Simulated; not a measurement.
# C, C63N defect cell: relaxing cell and atoms, single point, relaxing the atoms and phonons

Aim: for C, C63N defect cell, 6 runs in a chain (relaxing cell and atoms, single point, relaxing the atoms and phonons).

Method: DFT LDA, scalar-relativistic, plane waves, PAW.

**Experimental background.**

From “Characterization of the Materials Synthesized by High Pressure-High Temperature Treatment of a Polymer Derived t-BC2N Ceramic”, 2011, pmc:5448883, for a powder of C: lattice constant a 3.567 Å.

From “Enhanced Electron Emission Performance and Air‐Surface Stability in ScO‐Terminated Diamond for Thermionic Energy Converters”, 2024, pmc:11600692, for a bulk crystal of C: band gap 5.47 eV.

The runs below are set against these values where they give the same quantity.

## (1) The system as given

It takes space group Fd-3m (No. 227, cubic). The conventional cell has a = 3.550 Å, b = 3.550 Å, c = 3.550 Å, α = 90.00°, β = 90.00°, γ = 90.00°. C (site symmetry -43m) is surrounded by 4 C at 1.54 Å.

Coordinates:

```
CELL_PARAMETERS angstrom
0.00000 1.77500 1.77500
1.77500 0.00000 1.77500
1.77500 1.77500 0.00000
ATOMIC_POSITIONS crystal
C 0.00000 0.00000 0.00000
C 0.25000 0.25000 0.25000
```

## (2) Relaxing cell and atoms: C, no spin

input.yaml reads:

```yaml
crystal:
  lattice:
    - [0.0, 1.775, 1.775]
    - [1.775, 0.0, 1.775]
    - [1.775, 1.775, 0.0]
  atoms:
    - { symbol: C, position: [0.0, 0.0, 0.0] }
    - { symbol: C, position: [0.25, 0.25, 0.25] }
scf:
  occupations: { method: gaussian, width: 0.02 }
output:
  forces: true
  stress: true
  eigenvalues: true
kpoints:
  mp_grid: { grid: [26, 26, 26] }
hamiltonian:
  xc: lda
relax:
  f_tol: 0.005
  adjacent_minimum: "off"
  cell: { stress_tol: 0.02 }
```

Run with:

```bash
$ dft run input.yaml --threads 4 --pin off --max-ram 12288MiB --backend cpu --events-out ev --progress --plain --runs-dir out
```

What it wrote:

```text
Warning: RAYON_NUM_THREADS=4 ignored (pool sized by the plan → 4); use --threads N
Engine: dft, aarch64-unknown-linux-gnu
Pseudopotentials: kind: paw
Pseudopotential: C, paw, valence charge 4, recommended cutoff 420 eV (normal), C.paw
Functional definition: SPW92
  exchange = slater_x
  correlation = pw_c
Crystal: 2 atoms, lattice volume = 11.185 Å³
Basis set: ecut = 420 eV, 229 PW (Γ)
Bands: 8, of which v1, the nominal top of the filled ones, is band 4 counted from 1 (3 counted from 0)
Symmetry: 48 space group operations
Space group: Fd-3m (ITA 227), of the structure as read, at distance tolerance 2.2e-5 Å
k-points: 511 of 17576
Non-local potential: C, projectors of the file, l = 0: 2, l = 1: 2, l = 2: 1
PAW form: soft (Blöchl's): semilocal exchange-correlation on the pseudo side does not see the compensation charge
PAW frozen core: C, regenerated for the run's functional, and the local potential with it (the file was generated under x = pbe(κ = 0.804, μ = 0.2195149727645171), c = pbe(β = 0.06672455060314922))
PAW one-centre angular grid: C, 110 points (default); XC on 64 Gauss nodes
Initial density: superposition of atomic densities (neutral atoms: chi_scale 0, normalization atom), corrected by the library's trained network
Initial wavefunctions: pseudopotential atomic-orbital guess
Functional: x = slater, c = lda
SCF iter   1: F=—  HF=-485.982087 eV  |F-HF|=—  |Δ(HF+E_count)|=         —  Δρ=7.29e-3  dr2=2.13e-3  ethr=1.77e-3  ⟨swp⟩=5.3  Hψ=27046  notcnv=0
preconditioner: auto → none  [insulator: Δε(μ)=4.138 eV  Ē_g=19.688 eV  σ=0.020 eV  W_gap=1.00  n_scr=0 (ndim 8)  ℏωp=31.4 eV  f_vac=0.000  D(μ)=0.00/eV (n_scr^D=0)  ε∞_Penn≈3.5]
SCF iter   2: F=—  HF=-485.981574 eV  |F-HF|=—  |Δ(HF+E_count)|=   5.13e-4  Δρ=3.44e-3  dr2=4.68e-4  ethr=2.66e-5  ⟨swp⟩=1.1  Hψ=8221  notcnv=0
SCF iter   3: F=—  HF=-485.981447 eV  |F-HF|=—  |Δ(HF+E_count)|=   1.27e-4  Δρ=1.00e-4  dr2=9.72e-7  ethr=5.84e-6  ⟨swp⟩=1.0  Hψ=4088  notcnv=0
SCF iter   4: F=—  HF=-485.981447 eV  |F-HF|=—  |Δ(HF+E_count)|=   6.84e-8  Δρ=3.73e-5  dr2=1.05e-7  ethr=1.22e-8  ⟨swp⟩=2.1  Hψ=6008  notcnv=0
iter 5 did not close the SCF: its close was put off for the readings that it lacked (scf_convergence_deferred on its scf_iter line)
SCF iter   5: F=-485.981447 eV  HF=-485.981447 eV  |F-HF|=3.70e-9  |Δ(HF+E_count)|=   2.45e-8  Δρ=7.93e-6  dr2=5.89e-9  ethr=1.31e-9  ⟨swp⟩=2.0  Hψ=6091  notcnv=0
SCF iter   6: F=-485.981447 eV  HF=-485.981447 eV  |F-HF|=1.02e-12  |Δ(HF+E_count)|=   2.69e-9  Δρ=9.43e-7  dr2=1.88e-11  ethr=7.37e-11  ⟨swp⟩=1.5  Hψ=12897  notcnv=0
SCF 1 converged in 6 iterations: F = -485.981447 eV  dr2 = 1.88e-11
relax step   1: F+E_penalty+E_count = -485.98144699 eV  Δ(F+E_penalty+E_count) = +0.000e0 eV  max|allowed force component| = 2.197e-17 eV/Å  Δτ_max = 0.0000 Å  P = -7.031 GPa  Ω = 11.185 Å³  (6 SCF iters, dr2 threshold 1.00e-7 eV, accepted)
Crystal: 2 atoms, lattice volume = 11.081 Å³
Basis set: ecut = 420 eV, 181 PW (Γ)
Initial density: handed on by an earlier stage of this run
Initial wavefunctions: those handed on with the density
iter 1 solved again at ethr=8.36e-6 eV; its pass at ethr=3.10e-3 eV (dr2=6.69e-4 eV) is discarded
SCF iter   1: F=—  HF=-485.985767 eV  |F-HF|=—  |Δ(HF+E_count)|=         —  Δρ=2.63e-3  dr2=6.50e-4  ethr=8.36e-6  ⟨swp⟩=1.0  Hψ=30146  notcnv=0
preconditioner: auto → none  [insulator: Δε(μ)=4.185 eV  Ē_g=19.834 eV  σ=0.020 eV  W_gap=1.00  n_scr=0 (ndim 8)  ℏωp=31.6 eV  f_vac=0.000  D(μ)=0.00/eV (n_scr^D=0)  ε∞_Penn≈3.5]
SCF iter   2: F=—  HF=-485.985522 eV  |F-HF|=—  |Δ(HF+E_count)|=   2.46e-4  Δρ=1.00e-3  dr2=9.89e-5  ethr=8.12e-6  ⟨swp⟩=2.0  Hψ=5977  notcnv=0
SCF iter   3: F=—  HF=-485.985482 eV  |F-HF|=—  |Δ(HF+E_count)|=   3.98e-5  Δρ=6.31e-5  dr2=1.53e-7  ethr=1.24e-6  ⟨swp⟩=2.7  Hψ=6125  notcnv=0
iter 4 did not close the SCF: its close was put off for the readings that it lacked (scf_convergence_deferred on its scf_iter line)
SCF iter   4: F=-485.985482 eV  HF=-485.985482 eV  |F-HF|=2.30e-11  |Δ(HF+E_count)|=   1.16e-7  Δρ=2.19e-6  dr2=3.07e-10  ethr=1.91e-9  ⟨swp⟩=1.9  Hψ=5313  notcnv=0
iter 5 did not close the SCF: its close was put off for the readings that it lacked (scf_convergence_deferred on its scf_iter line)
SCF iter   5: F=-485.985482 eV  HF=-485.985482 eV  |F-HF|=9.09e-13  |Δ(HF+E_count)|=  1.18e-10  Δρ=3.23e-7  dr2=3.11e-12  ethr=3.84e-12  ⟨swp⟩=2.5  Hψ=6089  notcnv=0
SCF iter   6: F=-485.985482 eV  HF=-485.985482 eV  |F-HF|=1.14e-13  |Δ(HF+E_count)|=  5.12e-13  Δρ=3.05e-8  dr2=4.06e-14  ethr=1.00e-12  ⟨swp⟩=1.0  Hψ=10293  notcnv=0
SCF 2 converged in 6 iterations: F = -485.985482 eV  dr2 = 4.06e-14
relax step   2: F+E_penalty+E_count = -485.98548185 eV  Δ(F+E_penalty+E_count) = -4.035e-3 eV  max|allowed force component| = 1.700e-16 eV/Å  Δτ_max = 0.0000 Å  P = -2.712 GPa  Ω = 11.081 Å³  energy of the carried Pulay correction = +8.576e-4 eV  (6 SCF iters, dr2 threshold 2.00e-7 eV, accepted)
Crystal: 2 atoms, lattice volume = 11.016 Å³
iter 1 solved again at ethr=3.29e-6 eV; its pass at ethr=3.10e-3 eV (dr2=2.63e-4 eV) is discarded
SCF iter   1: F=—  HF=-485.986666 eV  |F-HF|=—  |Δ(HF+E_count)|=         —  Δρ=1.66e-3  dr2=2.55e-4  ethr=3.29e-6  ⟨swp⟩=1.0  Hψ=29450  notcnv=0
preconditioner: auto → none  [insulator: Δε(μ)=4.194 eV  Ē_g=19.920 eV  σ=0.020 eV  W_gap=1.00  n_scr=0 (ndim 8)  ℏωp=31.6 eV  f_vac=0.000  D(μ)=0.00/eV (n_scr^D=0)  ε∞_Penn≈3.5]
SCF iter   2: F=—  HF=-485.986570 eV  |F-HF|=—  |Δ(HF+E_count)|=   9.61e-5  Δρ=6.32e-4  dr2=3.88e-5  ethr=3.19e-6  ⟨swp⟩=2.0  Hψ=5964  notcnv=0
SCF iter   3: F=—  HF=-485.986554 eV  |F-HF|=—  |Δ(HF+E_count)|=   1.63e-5  Δρ=3.98e-5  dr2=5.99e-8  ethr=4.85e-7  ⟨swp⟩=2.7  Hψ=6116  notcnv=0
iter 4 did not close the SCF: its close was put off for the readings that it lacked (scf_convergence_deferred on its scf_iter line)
SCF iter   4: F=-485.986554 eV  HF=-485.986554 eV  |F-HF|=7.33e-12  |Δ(HF+E_count)|=   4.57e-8  Δρ=1.39e-6  dr2=1.20e-10  ethr=7.49e-10  ⟨swp⟩=1.9  Hψ=5309  notcnv=0
iter 5 did not close the SCF: its close was put off for the readings that it lacked (scf_convergence_deferred on its scf_iter line)
SCF iter   5: F=-485.986554 eV  HF=-485.986554 eV  |F-HF|=1.71e-13  |Δ(HF+E_count)|=  2.13e-11  Δρ=2.02e-7  dr2=1.22e-12  ethr=1.50e-12  ⟨swp⟩=2.5  Hψ=6092  notcnv=0
SCF iter   6: F=-485.986554 eV  HF=-485.986554 eV  |F-HF|=1.14e-13  |Δ(HF+E_count)|=  2.84e-13  Δρ=1.88e-8  dr2=1.56e-14  ethr=1.00e-12  ⟨swp⟩=1.0  Hψ=10220  notcnv=0
SCF 3 converged in 6 iterations: F = -485.986554 eV  dr2 = 1.56e-14
relax step   3: F+E_penalty+E_count = -485.98655362 eV  Δ(F+E_penalty+E_count) = -1.072e-3 eV  max|allowed force component| = 1.203e-16 eV/Å  Δτ_max = 0.0000 Å  P = +0.051 GPa  Ω = 11.016 Å³  energy of the carried Pulay correction = +1.392e-3 eV  (6 SCF iters, dr2 threshold 2.00e-7 eV, accepted)
[... 15 lines left out ...]
relax step   4: F+E_penalty+E_count = -485.98654395 eV  Δ(F+E_penalty+E_count) = +9.673e-6 eV  max|allowed force component| = 1.850e-16 eV/Å  Δτ_max = 0.0000 Å  P = -0.000 GPa  Ω = 11.017 Å³  energy of the carried Pulay correction = +1.382e-3 eV  (7 SCF iters, accepted)
[... 16 lines left out ...]
relax step   5: F+E_penalty+E_count = -485.98523534 eV  Δ(F+E_penalty+E_count) = +1.309e-3 eV  max|allowed force component| = 1.665e-16 eV/Å  Δτ_max = 0.0000 Å  P = -0.188 GPa  Ω = 11.017 Å³  stress off target by 1.88e-1 GPa  SCF on the basis re-selected at this cell (its energy is not comparable with the rows above)  (8 SCF iters)
[... 16 lines left out ...]
relax step   6: F+E_penalty+E_count = -485.98527344 eV  Δ(F+E_penalty+E_count) = -3.810e-5 eV  max|allowed force component| = 1.388e-16 eV/Å  Δτ_max = 0.0000 Å  P = -0.002 GPa  Ω = 11.013 Å³  energy of the carried Pulay correction = +3.552e-5 eV  (7 SCF iters, accepted)
iter 1 solved again at ethr=1.86e-8 eV; its pass at ethr=3.10e-3 eV (dr2=1.49e-6 eV) is discarded
SCF iter   1: F=—  HF=-485.985253 eV  |F-HF|=—  |Δ(HF+E_count)|=         —  Δρ=2.16e-6  dr2=7.29e-11  ethr=1.86e-8  ⟨swp⟩=3.3  Hψ=39634  notcnv=0
eigensolver tolerance schedule: the retry pair's looser diagonalisation over-reported the residual by 20453.83 of it (diagonalisation noise at 0.14 of the residual, at the tolerance the schedule requests for it); recorded, not acted on — ethr = c·dr2/N_el stays at c = 1.0e-1
preconditioner: auto → none  [insulator: Δε(μ)=4.180 eV  Ē_g=19.924 eV  σ=0.020 eV  W_gap=1.00  n_scr=0 (ndim 8)  ℏωp=31.6 eV  f_vac=0.000  D(μ)=0.00/eV (n_scr^D=0)  ε∞_Penn≈3.5]
SCF iter   2: F=—  HF=-485.985253 eV  |F-HF|=—  |Δ(HF+E_count)|=  2.17e-10  Δρ=1.05e-6  dr2=1.64e-11  ethr=1.00e-12  ⟨swp⟩=2.4  Hψ=6230  notcnv=0
iter 3 did not close the SCF: its close was put off for the readings that it lacked (scf_convergence_deferred on its scf_iter line)
SCF iter   3: F=-485.985253 eV  HF=-485.985253 eV  |F-HF|=0.00e0  |Δ(HF+E_count)|=  8.92e-12  Δρ=6.07e-8  dr2=1.46e-13  ethr=1.00e-12  ⟨swp⟩=1.0  Hψ=4088  notcnv=0
iter 4 did not close the SCF: its close was put off for the readings that it lacked (scf_convergence_deferred on its scf_iter line)
SCF iter   4: F=-485.985253 eV  HF=-485.985253 eV  |F-HF|=1.14e-13  |Δ(HF+E_count)|=  1.14e-13  Δρ=1.81e-8  dr2=9.19e-15  ethr=1.00e-12  ⟨swp⟩=1.0  Hψ=4088  notcnv=0
iter 5 did not close the SCF: its close was put off for the readings that it lacked (scf_convergence_deferred on its scf_iter line)
SCF iter   5: F=-485.985253 eV  HF=-485.985253 eV  |F-HF|=1.14e-13  |Δ(HF+E_count)|=  5.68e-14  Δρ=1.75e-9  dr2=1.02e-16  ethr=1.00e-12  ⟨swp⟩=1.0  Hψ=4088  notcnv=0
iter 6 did not close the SCF: its close was put off for the readings that it lacked (scf_convergence_deferred on its scf_iter line)
SCF iter   6: F=-485.985253 eV  HF=-485.985253 eV  |F-HF|=1.14e-13  |Δ(HF+E_count)|=  5.68e-14  Δρ=5.01e-10  dr2=7.20e-18  ethr=1.00e-12  ⟨swp⟩=1.0  Hψ=4088  notcnv=0
SCF iter   7: F=-485.985253 eV  HF=-485.985253 eV  |F-HF|=1.71e-13  |Δ(HF+E_count)|=  1.14e-13  Δρ=8.05e-11  dr2=3.47e-19  ethr=1.00e-12  ⟨swp⟩=1.1  Hψ=10279  notcnv=0
SCF 7 converged in 7 iterations: F = -485.985253 eV  dr2 = 3.47e-19
relax step   7: F+E_penalty+E_count = -485.98525250 eV  Δ(F+E_penalty+E_count) = +2.093e-5 eV  max|allowed force component| = 1.850e-16 eV/Å  Δτ_max = 0.0000 Å  P = -0.004 GPa  Ω = 11.013 Å³  stress off target by 3.90e-3 GPa  SCF on the basis re-selected at this cell (its energy is not comparable with the rows above)  (7 SCF iters)
basis re-selected at this cell: Δ(F+E_penalty+E_count) = +2.093e-5 eV, ΔP = -0.002 GPa vs the last step (what re-selecting the basis moved, of the pressure what is left beyond the Pulay correction that the steps carried, after the strain that the cell walked since its last selection, with what the two solves' SCF thresholds leave and, on support functions, any second-order correction that the steps lacked; it is no measure of the basis error at this ecutwfc). This SCF's stress stands 3.90e-3 GPa from its target on what of the cell is left free (relax.cell.stress_tol is 2.00e-2 GPa) and its largest allowed force component is 1.85e-16 eV/Å (relax.f_tol is 5.00e-3 eV/Å): within both
SCF converged after 7 iterations
Free energy (F): -485.985253 eV
Harris-Foulkes:  -485.985253 eV  (|F-HF|=1.71e-13)
Internal energy: -485.985253 eV  (E = F + TS)
E sigma→0 (E₀):  -485.985253 eV
Fermi energy:    15.692862 eV
--- Per-component energies (eV) ---
  E_band       = 36.062362
  E_kinetic    = 186.503670
  E_local      = -122.220126  (includes V_loc(G=0)·N_el)
  E_nonlocal   = 55.776891
  E_hartree    = 26.159214
  E_xc         = -97.211529
  E_vxc        = -121.032973  (∫ρ·V_xc dr)
  E_paw        = -183.708869  (= ΣΔE_a)
  E_vpaw       = -15.283546  (= ΣTr[D̂ρ^β])
  E_aug_tail   = 0.000017  (compensation charges beyond the density's cutoff)
  E_ewald      = -351.410186
  E_core_change = 0.125665  (= ΣΔE_core)
  E_smearing   = -0.000000  (= −TS)
  E_closure    = -0.000000  (closes the sum)
  Σ components = -485.985253   (vs F -485.985253, Δ=0.00e0)
--- Forces (eV/Å), atoms counted from 1 ---
  atom   1  C     -0.00000000     0.00000000    -0.00000000
  atom   2  C      0.00000000     0.00000000     0.00000000
  max |Σ_I F_I| component: 3.70e-17 eV/Å
--- Stress (GPa, compression-positive) ---
       -0.003900      -0.000000      -0.000000
       -0.000000      -0.003900      -0.000000
       -0.000000      -0.000000      -0.003900
  P = ⅓ Tr σ = -0.0039 GPa (-0.039 kbar)
--- Band table (eV; the first three rows and the last of 511) ---
  k-point 0: bands = ["-8.1260", "13.6030", "13.6030", "13.6030", "19.2265", "19.2265", "19.2265", "27.7762"]
  k-point 1: bands = ["-8.0844", "13.3023", "13.5245", "13.5245", "19.3242", "19.3242", "19.4165", "27.7995"]
  k-point 2: bands = ["-7.9592", "12.5187", "13.3134", "13.3134", "19.5993", "19.5993", "19.8849", "27.8701"]
  k-point 510: bands = ["1.6338", "1.6338", "5.0117", "5.0117", "23.9403", "23.9403", "26.5304", "26.5304"]
--- Relaxed structure (5 steps of the walk, 5 accepted, 2 SCFs on fresh bases) ---
  F+E_penalty+E_count = -485.98525250 eV   max|allowed force component| = 1.850e-16 eV/Å   (the final SCF, on the basis selected at the relaxed cell)
  cell:  # Å, volume = 11.0130 Å³
    - [-4.6674376976951333e-35, 1.765867586823585, 1.765867586823585]
    - [1.765867586823585, 1.169347803993007e-34, 1.765867586823585]
    - [1.765867586823585, 1.765867586823585, 1.230054654816201e-34]
  atoms:
    - { symbol: C, position: [2.373505213153283e-35, -8.476804332690297e-36, -2.995137530883905e-35] }
    - { symbol: C, position: [0.25, 0.25, 0.25] }
```

Wall time 8.6 s (4 threads of Arm Neoverse V1, shared host); peak memory 0.35 GiB.

Step by step:

| step | E - E(step 1) (eV/cell) | largest force component (eV/Å) | pressure (GPa) | volume (Å³) |
| --- | --- | --- | --- | --- |
| 1 | 0.0000 | 0.0000 | -7.03 | 11.18 |
| 2 | -0.0040 | 0.0000 | -2.71 | 11.08 |
| 3 | -0.0051 | 0.0000 | 0.05 | 11.02 |
| 4 | -0.0051 | 0.0000 | 0.00 | 11.02 |
| 5 | -0.0038 | 0.0000 | -0.19 | 11.02 |
| 6 | -0.0038 | 0.0000 | 0.00 | 11.01 |
| 7 | -0.0038 | 0.0000 | 0.00 | 11.01 |

Step 1 is the start. Steps 5, 7 each repeat the geometry before them on a plane-wave basis chosen anew, so the energy can jump there without any move.

Lengths and angles in the start's conventional setting:

|  | before | after | change |
| --- | --- | --- | --- |
| a (Å) | 3.550 | 3.532 | -0.5 % |
| b (Å) | 3.550 | 3.532 | -0.5 % |
| c (Å) | 3.550 | 3.532 | -0.5 % |
| volume (Å³/atom) | 5.59 | 5.51 | -1.5 % |
| shortest distance (Å) | 1.537 | 1.529 | -0.5 % |
| space group (0.01 Å) | Fd-3m | Fd-3m | same |

The run keeps the 48 symmetry operations of the start, so it could not have lowered the symmetry.

[end of part 1 of 3]
